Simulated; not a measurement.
# Al2O3: a line through an energy map, part 2 of 2

Aim: follow the energy of Al2O3 (R3m, No. 160; 5 atoms in the cell) along one coordinate, shift of Al1 along [0 0 1], with the other held at shift of Al1 along [1 2 0] = 0.19 Å.

DFT PBEsol, scalar-relativistic, plane waves, PAW. The steps go on from the part before.

**8. Point (0.19 Å, 0.57 Å)**

input.yaml reads:

```yaml
crystal:
  lattice:
    - [1.507852395, 0.8705589861, 5.7732355065]
    - [-1.507852395, 0.8705589861, 5.7732355065]
    - [0.0, -1.7411179723, 5.7732355065]
  atoms:
    - { symbol: Al, position: [0.8469002328, 0.7377749449, 0.7377749449] }
    - { symbol: Al, position: [0.3067075237, 0.3067075237, 0.3067075237] }
    - { symbol: O, position: [0.9717980845, 0.9717980845, 0.9717980845] }
    - { symbol: O, position: [0.4178903625, 0.4178903625, 0.4178903625] }
    - { symbol: O, position: [0.1935424801, 0.1935424801, 0.1935424801] }
basis:
  ecutwfc: 420
kpoints:
  mp_grid: { grid: [9, 9, 9] }
hamiltonian:
  xc: pbesol
  pseudopotentials: { kind: paw, paw: { folder: soft_1 } }
scf:
  occupations: { method: gaussian, width: 0.05 }
output:
  forces: true
  stress: true
  eigenvalues: true
```

On the command line:

```bash
$ dft run input.yaml --threads 2 --pin off --max-ram 4096MiB --backend cpu --events-out ev --progress --plain --runs-dir out
```

The log of the run, cut to the lines that bear on the results:

```text
Warning: <dir> the record states the generating functional pbe (its physics header spells it `PBE`), which answers neither for hamiltonian.xc's functional nor for the pbesol family's — results may be inconsistent (PPs are generated against a specific XC)
[...]
Warning: RAYON_NUM_THREADS=2 ignored (pool sized by the plan → 2); use --threads N
[...]
Pseudopotentials: kind: paw
Pseudopotential: Al, paw, valence charge 3, recommended cutoff 420 eV (normal), <dir>
Pseudopotential: O, paw, valence charge 6, recommended cutoff 420 eV (normal), <dir>
Functional definition: PBEsol
[...]
Crystal: 5 atoms, lattice volume = 45.470 Å³
Basis set: ecut = 420 eV, 877 PW (Γ), FFT grids on a1−a3, a2−a3, a3, exchange–correlation on 48×48×90 points (8 copies of the dense FFT grid, shifted against one another)
Bands: 17, of which v1, the nominal top of the filled ones, is band 12 counted from 1 (11 counted from 0)
Symmetry: 2 space group operations
Space group: Cm (ITA 8), of the structure as read, at distance tolerance 3.6e-5 Å
[...]
SCF iter   7: F=-2735.365264 eV  HF=-2735.365264 eV  |F-HF|=2.91e-8  |Δ(HF+E_count)|=   1.40e-7  Δρ=1.39e-5  dr2=6.38e-8  ethr=4.17e-10  ⟨swp⟩=7.0  Hψ=17925  notcnv=0
[...]
SCF converged after 7 iterations
Free energy (F): -2735.365264 eV
[...]
E sigma→0 (E₀):  -2735.365264 eV
Fermi energy:    9.960666 eV
[...]
--- Forces (eV/Å), atoms counted from 1 ---
  atom   1  Al    -4.43858018    -2.56261546    10.23551415
  atom   2  Al     0.09398389     0.05426162    -5.73486229
  atom   3  O     -0.07969911    -0.04601430     1.99144501
  atom   4  O      4.60455446     2.65844076    -4.43080362
  atom   5  O     -0.18027647    -0.10408267    -2.06132715
[...]
--- Stress (GPa, compression-positive) ---
       36.932355      13.783158      -7.442606
       13.783158      21.016936      -4.296990
       -7.442591      -4.296982     -13.189226
  P = ⅓ Tr σ = 14.9200 GPa (149.200 kbar)
--- Band table (eV; the first three rows and the last of 205) ---
  k-point 0: bands = ["-13.7531", "-11.8399", "-6.8352", "1.0776", "1.9972", "2.6003", "3.1552", "3.2367", "3.4552", "7.8907", "9.5184", "9.7553", "10.1455", "14.3831", "16.6525", "18.3152"]
[...]
```

Wall time 14 s (2 threads of Arm Neoverse N1, shared host); peak memory 0.43 GiB.

Energy on the map's scale: 3.54 eV.

**9. Variant: occupations.width 0.01, preconditioner ldos**

input.yaml: that of step 8 with these lines changed.

```diff
@@ -19,6 +19,7 @@
 scf:
-  occupations: { method: gaussian, width: 0.05 }
+  occupations: { method: gaussian, width: 0.01 }
+  mixing: { preconditioner: ldos }
 output:
   forces: true
+  eigenvalues: true
   stress: true
-  eigenvalues: true
```

On the command line:

```bash
$ dft run input.yaml --threads 2 --pin off --max-ram 4096MiB --backend cpu --events-out ev --progress --plain --runs-dir out
```

The log of the run, cut to the lines that bear on the results:

```text
Warning: <dir> the record states the generating functional pbe (its physics header spells it `PBE`), which answers neither for hamiltonian.xc's functional nor for the pbesol family's — results may be inconsistent (PPs are generated against a specific XC)
[...]
Warning: RAYON_NUM_THREADS=2 ignored (pool sized by the plan → 2); use --threads N
[...]
[... 4 set-up lines as earlier in the session ...]
[...]
Crystal: 5 atoms, lattice volume = 45.470 Å³
Basis set: ecut = 420 eV, 877 PW (Γ), FFT grids on a1−a3, a2−a3, a3, exchange–correlation on 48×48×90 points (8 copies of the dense FFT grid, shifted against one another)
Bands: 17, of which v1, the nominal top of the filled ones, is band 12 counted from 1 (11 counted from 0)
[... 2 set-up lines as earlier in the session ...]
[...]
SCF iter  12: F=-2735.365264 eV  HF=-2735.365264 eV  |F-HF|=1.97e-10  |Δ(HF+E_count)|=   2.18e-9  Δρ=1.25e-6  dr2=4.20e-10  ethr=8.01e-11  ⟨swp⟩=2.0  Hψ=11371  notcnv=0
[...]
SCF converged after 12 iterations
Free energy (F): -2735.365264 eV
[...]
E sigma→0 (E₀):  -2735.365264 eV
Fermi energy:    9.955995 eV
[...]
--- Forces (eV/Å), atoms counted from 1 ---
  atom   1  Al    -4.43856044    -2.56260407    10.23547314
  atom   2  Al     0.09398596     0.05426282    -5.73491813
  atom   3  O     -0.07970088    -0.04601532     1.99142532
  atom   4  O      4.60454997     2.65843816    -4.43091895
  atom   5  O     -0.18027289    -0.10408060    -2.06106562
[...]
--- Stress (GPa, compression-positive) ---
       36.932613      13.783061      -7.442568
       13.783061      21.017305      -4.296969
       -7.442555      -4.296961     -13.190648
  P = ⅓ Tr σ = 14.9198 GPa (149.198 kbar)
--- Band table (eV; the first three rows and the last of 205) ---
  k-point 0: bands = ["-13.7531", "-11.8399", "-6.8352", "1.0777", "1.9972", "2.6003", "3.1551", "3.2367", "3.4552", "7.8907", "9.5185", "9.7554", "10.1455", "14.3832", "16.6526", "18.3152"]
[...]
```

Run time: 22 s. Hardware: 2 threads of Arm Neoverse N1, shared host; peak memory 0.43 GiB.

| run | ending | energy change | pressure (GPa) | gap (eV) | force (eV/Å) | cycles | time |
| --- | --- | --- | --- | --- | --- | --- | --- |
| step 8 | converged | 0 | 14.9 | 0.38 | 11.45 | 7 | 14 s |
| variant | converged | 0.0 meV/atom (σ→0) | 14.9 | 0.38 | 11.45 | 12 | 22 s |

The changed input (smearing and mixing) leaves the energy the same to the digits printed. Cost: 12 SCF cycles against 7, 22 s against 14 s.

**10. What came out**

This closing draws on all 2 parts.

| shift of Al1 along [0 0 1] (Å) | step | energy (eV) | slope (eV per Å) | pressure (GPa) | band gap on the k-mesh (eV) | largest force on an atom (eV/Å) |
| --- | --- | --- | --- | --- | --- | --- |
| −0.57 | 3 | 3.09 | −8.7 | 14.3 | 0.73 | 9.0 |
| −0.38 | 4 | 1.58 | −7.0 | 8.2 | 2.25 | 7.3 |
| −0.19 | 5 | 0.51 | −4.0 | 3.9 | 3.80 | 4.2 |
| 0.00 | – | 0.13 | 0.1 | 2.4 | 4.08 | 1.5 |
| 0.19 | 6 | 0.57 | 4.4 | 4.0 | 3.64 | 4.9 |
| 0.38 | 7 | 1.77 | 8.1 | 8.4 | 1.99 | 8.8 |
| 0.57 | 8 | 3.54 | 10.2 | 14.9 | 0.38 | 11.4 |

Energies count from the relaxed crystal. Rows without a step come from runs not printed here or follow by symmetry. Slopes come from the forces (and the stress, where the cell changes), not from differences of energies.

| run | outcome |
| --- | --- |
| step 9, run with occupations.width 0.01, preconditioner ldos (against step 8) | 0.0 meV/atom |

What this shows: The lowest point computed on the line is at 0.00 Å, 0.13 eV from the zero. A fit to energies and slopes at the lowest point and its two neighbours puts the minimum at −0.005 Å, with a curvature of about 23 eV per Å². The highest point computed, at 0.57 Å, lies 3.41 eV above the lowest. This is one cut through a surface in two coordinates; the map's lowest point lies off it. With the other coordinates free, the energies away from the reference would be the same or lower. The host is rigid and the atom is kept to this plane, so wells and barriers of the map are not those of diffusion.

These are semilocal Kohn-Sham gaps, which aren't the measured quantity. Such gaps usually fall short of the measured ones.
